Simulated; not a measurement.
# InSb: energy over two strains, part 2 of 2

How does the energy of InSb (Fm-3m, No. 225; 2 atoms in the cell) change over two coordinates at once? A grid of runs gives the map.

DFT PBEsol, scalar-relativistic, plane waves, PAW.

### 7 Point (−7.3 %, −10 %)

Input file input.yaml:

```yaml
crystal:
  lattice:
    - [0.0, 3.3908018976, 2.7167468244]
    - [2.948274026, 0.0, 2.7167468244]
    - [2.948274026, 3.3908018976, 0.0]
  atoms:
    - { symbol: In, position: [0.0, 0.0, 0.0] }
    - { symbol: Sb, position: [0.5, 0.5, 0.5] }
basis:
  ecutwfc: 420
kpoints:
  mp_grid: { grid: [14, 14, 14] }
hamiltonian:
  xc: pbesol
  pseudopotentials: { kind: paw, paw: { folder: soft_1 } }
scf:
  occupations: { method: gaussian, width: 0.15 }
output:
  forces: true
  stress: true
  eigenvalues: true
```

Launch:

```console
> dft run input.yaml --threads 1 --pin off --max-ram 2048MiB --backend cpu --events-out ev --progress --plain --runs-dir out
```

What it wrote:

```text
[... 35 lines left out ...]
SCF 1 converged in 8 iterations: F = -11933.207152 eV  dr2 = 3.20e-9
SCF converged after 8 iterations
Free energy (F): -11933.207152 eV
Harris-Foulkes:  -11933.207152 eV  (|F-HF|=6.33e-10)
Internal energy: -11933.194483 eV  (E = F + TS)
E sigma→0 (E₀):  -11933.200818 eV
Entropy (-TS):   -0.012669 eV (-6.334 meV/atom)
Fermi energy:    10.246741 eV
--- Per-component energies (eV) ---
  E_band       = -182.445781
  E_kinetic    = 383.934461
  E_local      = -2636.813133  (includes V_loc(G=0)·N_el)
  E_nonlocal   = 720.585321
  E_hartree    = 1083.314188
  E_xc         = -241.141912
  E_vxc        = -182.026118  (∫ρ·V_xc dr)
  E_paw        = -8605.701512  (= ΣΔE_a)
  E_vpaw       = -634.754049  (= ΣTr[D̂ρ^β])
  E_aug_tail   = 0.000270  (compensation charges beyond the density's cutoff)
  E_ewald      = -2637.939924
  E_core_change = 0.567759  (= ΣΔE_core)
  E_smearing   = -0.012669  (= −TS)
  E_closure    = -0.000000  (closes the sum)
  Σ components = -11933.207152   (vs F -11933.207152, Δ=0.00e0)
--- Forces (eV/Å), atoms counted from 1 ---
  atom   1  In     0.00000000     0.00000000    -0.00000000
  atom   2  Sb     0.00000000     0.00000000    -0.00000000
  max |Σ_I F_I| component: 4.97e-29 eV/Å
--- Stress (GPa, compression-positive) ---
        3.116445       0.000000      -0.000000
        0.000000      -5.294761      -0.000000
       -0.000000      -0.000000      18.223333
  P = ⅓ Tr σ = 5.3483 GPa (53.483 kbar)
--- Band table (eV; the first three rows and the last of 428) ---
  k-point 0: bands = ["-18.4684", "-18.4290", "-18.3925", "-18.3741", "-18.3608", "-4.4465", "-4.3499", "-4.3048", "-4.2981", "-4.2378", "-1.2309", "9.1039", "10.1250", "10.4830", "10.9573", "13.9678", "15.9483", "16.6398"]
  k-point 1: bands = ["-18.4680", "-18.4285", "-18.3924", "-18.3739", "-18.3608", "-4.4474", "-4.3482", "-4.3059", "-4.2980", "-4.2379", "-1.1759", "8.6146", "9.8452", "10.7123", "11.3766", "13.7105", "15.9665", "16.5910"]
  k-point 2: bands = ["-18.4672", "-18.4271", "-18.3921", "-18.3732", "-18.3608", "-4.4513", "-4.3447", "-4.3079", "-4.2970", "-4.2382", "-1.0114", "7.5661", "9.8852", "10.5928", "12.1371", "13.1612", "15.6145", "16.4543"]
  k-point 427: bands = ["-18.4733", "-18.4104", "-18.3889", "-18.3666", "-18.3649", "-4.6602", "-4.2737", "-4.2691", "-4.2481", "-4.2410", "2.4005", "5.3790", "6.2704", "6.7186", "8.2690", "13.0316", "16.7009", "19.8696"]
```

Run time: 37 s. Hardware: 1 thread of Arm Neoverse N1, shared host; peak memory 0.57 GiB.

Energy on the map's scale: 210 meV/atom.

### 8 The run at (−7.3 %, 10 %)

input.yaml, as its differences from that of step 7:

```diff
@@ -2,5 +2,5 @@
   lattice:
-    - [0.0, 3.3908018976, 2.7167468244]
-    - [2.948274026, 0.0, 2.7167468244]
-    - [2.948274026, 3.3908018976, 0.0]
+    - [0.0, 3.0889411394, 3.320468341]
+    - [2.6464132678, 0.0, 3.320468341]
+    - [2.6464132678, 3.0889411394, 0.0]
   atoms:
```

Launch:

```console
> dft run input.yaml --threads 1 --pin off --max-ram 2048MiB --backend cpu --events-out ev --progress --plain --runs-dir out
```

What it wrote:

```text
Warning: <dir> the record states the generating functional pbe (its physics header spells it `PBE`), which answers neither for hamiltonian.xc's functional nor for the pbesol family's — results may be inconsistent (PPs are generated against a specific XC)
Warning: <dir> the record states the generating functional pbe (its physics header spells it `PBE`), which answers neither for hamiltonian.xc's functional nor for the pbesol family's — results may be inconsistent (PPs are generated against a specific XC)
Warning: RAYON_NUM_THREADS=1 ignored (pool sized by the plan → 1); use --threads N
Engine: dft, aarch64-unknown-linux-gnu
Pseudopotentials: kind: paw
Pseudopotential: In, paw, valence charge 13, recommended cutoff 420 eV (normal), <dir>
Pseudopotential: Sb, paw, valence charge 15, recommended cutoff 420 eV (normal), <dir>
Functional definition: PBEsol
  exchange = pbesol_x
  correlation = pbesol_c
Crystal: 2 atoms, lattice volume = 54.287 Å³
Basis set: ecut = 420 eV, 1057 PW (Γ), exchange–correlation on 64×60×60 points (8 copies of the dense FFT grid, shifted against one another)
Bands: 18, of which v1, the nominal top of the filled ones, is band 14 counted from 1 (13 counted from 0)
Symmetry: 8 space group operations
Space group: Fmmm (ITA 69), of the structure as read, at distance tolerance 3.8e-5 Å
k-points: 428 of 2744
Non-local potential: In, projectors of the file, l = 0: 2, l = 1: 2, l = 2: 2, l = 3: 1
Non-local potential: Sb, projectors of the file, l = 0: 2, l = 1: 2, l = 2: 2, l = 3: 1
PAW form: soft (Blöchl's): semilocal exchange-correlation on the pseudo side does not see the compensation charge
PAW frozen core: In, regenerated for the run's functional, and the local potential with it (the file was generated under x = pbe(κ = 0.804, μ = 0.2195149727645171), c = pbe(β = 0.06672455060314922))
PAW frozen core: Sb, regenerated for the run's functional, and the local potential with it (the file was generated under x = pbe(κ = 0.804, μ = 0.2195149727645171), c = pbe(β = 0.06672455060314922))
PAW one-centre angular grid: In, 590 points (default); XC on 64 Gauss nodes
PAW one-centre angular grid: Sb, 590 points (default); XC on 64 Gauss nodes
Initial density: superposition of atomic densities (chi_scale 0.1, normalization cell, long waves kept (reshape's long-wave potential 0.00 eV rms))
Initial wavefunctions: pseudopotential atomic-orbital guess
Functional: x = pbesol(κ = 0.804, μ = 0.12345679012345678), c = pbesol(β = 0.046)
SCF iter   1: F=—  HF=-11933.090455 eV  |F-HF|=—  |Δ(HF+E_count)|=         —  Δρ=1.81e-2  dr2=1.36e-1  ethr=3.10e-3  ⟨swp⟩=5.9  Hψ=40480  notcnv=0
preconditioner: auto → Kerker (q_TF=auto, 2.443 Å⁻¹)  [metal: Δε(μ)=0.006 eV  Ē_g=14.216 eV  σ=0.150 eV  W_gap=0.02  n_scr=14 (ndim 8)  ℏωp=21.4 eV  f_vac=0.000  D(μ)=1.24/eV (n_scr^D=10)]
SCF iter   2: F=—  HF=-11933.064671 eV  |F-HF|=—  |Δ(HF+E_count)|=   2.58e-2  Δρ=1.14e-2  dr2=5.07e-2  ethr=4.87e-4  ⟨swp⟩=2.2  Hψ=15848  notcnv=0
SCF iter   3: F=—  HF=-11933.058662 eV  |F-HF|=—  |Δ(HF+E_count)|=   6.01e-3  Δρ=2.11e-3  dr2=2.25e-3  ethr=1.81e-4  ⟨swp⟩=2.3  Hψ=13604  notcnv=0
SCF iter   4: F=—  HF=-11933.058546 eV  |F-HF|=—  |Δ(HF+E_count)|=   1.16e-4  Δρ=4.63e-4  dr2=1.56e-4  ethr=8.04e-6  ⟨swp⟩=2.3  Hψ=13687  notcnv=0
SCF iter   5: F=—  HF=-11933.058574 eV  |F-HF|=—  |Δ(HF+E_count)|=   2.83e-5  Δρ=1.09e-4  dr2=1.05e-5  ethr=5.56e-7  ⟨swp⟩=1.9  Hψ=8459  notcnv=0
SCF iter   6: F=—  HF=-11933.058577 eV  |F-HF|=—  |Δ(HF+E_count)|=   2.76e-6  Δρ=4.47e-5  dr2=1.62e-6  ethr=3.77e-8  ⟨swp⟩=2.1  Hψ=11570  notcnv=0
SCF iter   7: F=—  HF=-11933.058577 eV  |F-HF|=—  |Δ(HF+E_count)|=   3.13e-7  Δρ=1.32e-5  dr2=1.50e-7  ethr=5.79e-9  ⟨swp⟩=2.8  Hψ=15210  notcnv=0
SCF iter   8: F=-11933.058577 eV  HF=-11933.058577 eV  |F-HF|=8.11e-10  |Δ(HF+E_count)|=   1.43e-8  Δρ=2.46e-6  dr2=3.49e-9  ethr=3.57e-10  ⟨swp⟩=6.0  Hψ=33546  notcnv=0
SCF 1 converged in 8 iterations: F = -11933.058577 eV  dr2 = 3.49e-9
SCF converged after 8 iterations
Free energy (F): -11933.058577 eV
Harris-Foulkes:  -11933.058577 eV  (|F-HF|=8.11e-10)
Internal energy: -11933.044125 eV  (E = F + TS)
E sigma→0 (E₀):  -11933.051351 eV
Entropy (-TS):   -0.014452 eV (-7.226 meV/atom)
Fermi energy:    10.244354 eV
--- Per-component energies (eV) ---
  E_band       = -182.769339
  E_kinetic    = 384.182123
  E_local      = -2639.271402  (includes V_loc(G=0)·N_el)
  E_nonlocal   = 720.680709
  E_hartree    = 1084.249076
  E_xc         = -241.250052
  E_vxc        = -182.153495  (∫ρ·V_xc dr)
  E_paw        = -8605.674559  (= ΣΔE_a)
  E_vpaw       = -634.705242  (= ΣTr[D̂ρ^β])
  E_aug_tail   = 0.000271  (compensation charges beyond the density's cutoff)
  E_ewald      = -2636.528050
  E_core_change = 0.567759  (= ΣΔE_core)
  E_smearing   = -0.014452  (= −TS)
  E_closure    = 0.000000  (closes the sum)
  Σ components = -11933.058577   (vs F -11933.058577, Δ=0.00e0)
--- Forces (eV/Å), atoms counted from 1 ---
  atom   1  In     0.00000000     0.00000000    -0.00000000
  atom   2  Sb     0.00000000    -0.00000000     0.00000000
  max |Σ_I F_I| component: 7.57e-29 eV/Å
--- Stress (GPa, compression-positive) ---
       25.435846       0.000000      -0.000000
        0.000000      -1.469440      -0.000000
       -0.000000      -0.000000      -4.632541
  P = ⅓ Tr σ = 6.4446 GPa (64.446 kbar)
--- Band table (eV; the first three rows and the last of 428) ---
  k-point 0: bands = ["-18.4958", "-18.4321", "-18.4143", "-18.3712", "-18.3586", "-4.5367", "-4.3674", "-4.3442", "-4.2908", "-4.2382", "-1.2018", "8.7901", "10.5356", "10.6285", "10.9999", "14.1677", "15.5252", "16.1560"]
  k-point 1: bands = ["-18.4952", "-18.4317", "-18.4142", "-18.3710", "-18.3587", "-4.5379", "-4.3663", "-4.3440", "-4.2909", "-4.2384", "-1.1480", "8.3803", "10.1618", "10.8111", "11.4741", "13.8992", "15.1773", "16.3124"]
  k-point 2: bands = ["-18.4937", "-18.4306", "-18.4136", "-18.3704", "-18.3587", "-4.5417", "-4.3637", "-4.3440", "-4.2902", "-4.2389", "-0.9868", "7.4449", "10.1034", "10.6765", "12.2193", "13.3346", "14.5338", "16.4759"]
  k-point 427: bands = ["-18.4960", "-18.4335", "-18.4065", "-18.3698", "-18.3567", "-4.6264", "-4.3820", "-4.2979", "-4.2895", "-4.2206", "0.6592", "5.4543", "7.4816", "8.2848", "9.3049", "13.9639", "16.8020", "19.6059"]
```

Run time: 37 s. Hardware: 1 thread of Arm Neoverse N1, shared host; peak memory 0.57 GiB.

Energy on the map's scale: 284 meV/atom.

### 9 The run at (−7.3 %, 0 %)

input.yaml, as its differences from that of step 8:

```diff
@@ -2,5 +2,5 @@
   lattice:
-    - [0.0, 3.0889411394, 3.320468341]
-    - [2.6464132678, 0.0, 3.320468341]
-    - [2.6464132678, 3.0889411394, 0.0]
+    - [0.0, 3.2398715185, 3.0186075827]
+    - [2.7973436469, 0.0, 3.0186075827]
+    - [2.7973436469, 3.2398715185, 0.0]
   atoms:
```

Launch:

```console
> dft run input.yaml --threads 1 --pin off --max-ram 2048MiB --backend cpu --events-out ev --progress --plain --runs-dir out
```

What it wrote:

```text
[... 34 lines left out ...]
SCF 1 converged in 7 iterations: F = -11933.438699 eV  dr2 = 8.22e-8
SCF converged after 7 iterations
Free energy (F): -11933.438699 eV
Harris-Foulkes:  -11933.438699 eV  (|F-HF|=1.57e-8)
Internal energy: -11933.423613 eV  (E = F + TS)
E sigma→0 (E₀):  -11933.431156 eV
Entropy (-TS):   -0.015085 eV (-7.543 meV/atom)
Fermi energy:    10.141301 eV
--- Per-component energies (eV) ---
  E_band       = -183.698425
  E_kinetic    = 382.651343
  E_local      = -2607.956092  (includes V_loc(G=0)·N_el)
  E_nonlocal   = 720.268420
  E_hartree    = 1068.531702
  E_xc         = -240.683078
  E_vxc        = -181.429696  (∫ρ·V_xc dr)
  E_paw        = -8605.436661  (= ΣΔE_a)
  E_vpaw       = -634.290183  (= ΣTr[D̂ρ^β])
  E_aug_tail   = 0.000267  (compensation charges beyond the density's cutoff)
  E_ewald      = -2651.367273
  E_core_change = 0.567759  (= ΣΔE_core)
  E_smearing   = -0.015085  (= −TS)
  E_closure    = 0.000000  (closes the sum)
  Σ components = -11933.438699   (vs F -11933.438699, Δ=0.00e0)
--- Forces (eV/Å), atoms counted from 1 ---
  atom   1  In     0.00000000     0.00000000     0.00000000
  atom   2  Sb     0.00000000     0.00000000    -0.00000000
  max |Σ_I F_I| component: 1.22e-29 eV/Å
--- Stress (GPa, compression-positive) ---
       11.172035       0.000000       0.000000
        0.000000      -4.230141       0.000000
        0.000000       0.000000      -0.017855
  P = ⅓ Tr σ = 2.3080 GPa (23.080 kbar)
--- Band table (eV; the first three rows and the last of 428) ---
  k-point 0: bands = ["-18.5368", "-18.5063", "-18.4906", "-18.4798", "-18.4675", "-4.4022", "-4.3365", "-4.3131", "-4.3112", "-4.2656", "-1.2268", "9.2565", "10.1335", "10.1620", "10.7456", "14.5096", "16.0244", "16.1979"]
  k-point 1: bands = ["-18.5366", "-18.5060", "-18.4904", "-18.4797", "-18.4674", "-4.4043", "-4.3353", "-4.3141", "-4.3103", "-4.2655", "-1.1706", "8.6668", "9.8344", "10.4974", "11.1821", "14.2261", "15.7331", "16.1936"]
  k-point 2: bands = ["-18.5361", "-18.5052", "-18.4900", "-18.4792", "-18.4673", "-4.4105", "-4.3335", "-4.3163", "-4.3068", "-4.2649", "-1.0029", "7.5815", "9.8826", "10.4400", "11.9089", "13.6402", "15.0878", "16.1834"]
  k-point 427: bands = ["-18.5384", "-18.4935", "-18.4930", "-18.4770", "-18.4647", "-4.5614", "-4.3352", "-4.2983", "-4.2533", "-4.2413", "1.5454", "5.3438", "6.9127", "7.0726", "8.7375", "13.3744", "16.5009", "20.1142"]
```

It took 35 s on 1 thread of Arm Neoverse N1, shared host; peak memory 0.57 GiB.

On the map this point reads 94 meV/atom.

### 10 Energy over the grid

28 points were computed, 21 more follow by symmetry. Energies in meV/atom, from the relaxed crystal:

| strain +e along z and -e/2 along x and y (%) ↓, strain +e along x and -e along y (%) → | −11.0 | −7.3 | −3.7 | 0.0 | 3.7 | 7.3 | 11.0 |
| --- | --- | --- | --- | --- | --- | --- | --- |
| 15 | 799 | 470 | 287 | 227 | 287 | 470 | 799 |
| 10 | 532 | 284 | 147 | 102 | 147 | 284 | 532 |
| 5 | 346 | 161 | 59 | 27 | 59 | 161 | 346 |
| 0 | 230 | 94 | 22 | 0 | 22 | 94 | 230 |
| −5 | 197 | 99 | 50 | 35 | 50 | 99 | 197 |
| −10 | 278 | 210 | 176 | 168 | 176 | 210 | 278 |
| −15 | 528 | 480 | 456 | 449 | 456 | 480 | 528 |

On the same grid, pressure (GPa):

| strain +e along z and -e/2 along x and y (%) ↓, strain +e along x and -e along y (%) → | −11.0 | −7.3 | −3.7 | 0.0 | 3.7 | 7.3 | 11.0 |
| --- | --- | --- | --- | --- | --- | --- | --- |
| 15 | 16.7 | 10.8 | 7.4 | 6.3 | 7.4 | 10.8 | 16.7 |
| 10 | 11.2 | 6.4 | 3.7 | 2.9 | 3.7 | 6.4 | 11.2 |
| 5 | 7.5 | 3.6 | 1.4 | 0.7 | 1.4 | 3.6 | 7.5 |
| 0 | 5.5 | 2.3 | 0.5 | 0.0 | 0.5 | 2.3 | 5.5 |
| −5 | 5.4 | 2.8 | 1.3 | 0.8 | 1.3 | 2.8 | 5.4 |
| −10 | 7.6 | 5.3 | 4.2 | 3.8 | 4.2 | 5.3 | 7.6 |
| −15 | 12.8 | 10.9 | 9.8 | 9.5 | 9.8 | 10.9 | 12.8 |

### 11 Results

The summary covers parts 1 to 2.

| quantity | value |
| --- | --- |
| lowest point | (0.0 %, 0 %), 0 meV/atom |
| highest computed point | (−11.0 %, 15 %), 799 meV/atom above the lowest |
| pressure (GPa) | 0.0 at (0.0 %, 0 %) to 16.7 at (−11.0 %, 15 %); 0.0 at the lowest point |
| time for all points | 17 min on 1 thread, shared host |

What this shows: The lowest computed point is at (0.0 %, 0 %), which is the relaxed crystal itself. The grid shows no other well, apart from its symmetry copies. The highest computed point, (−11.0 %, 15 %), lies 799 meV/atom above the lowest. Round the minimum the two coordinates are nearly uncoupled. The curvatures of the interpolated surface at the minimum, over the volume, give stiffnesses of about 180 and 140 GPa for the two patterns (per unit amplitude as drawn, so not the usual moduli); on a grid this wide they are rough. The runs treat Sb without spin-orbit coupling.
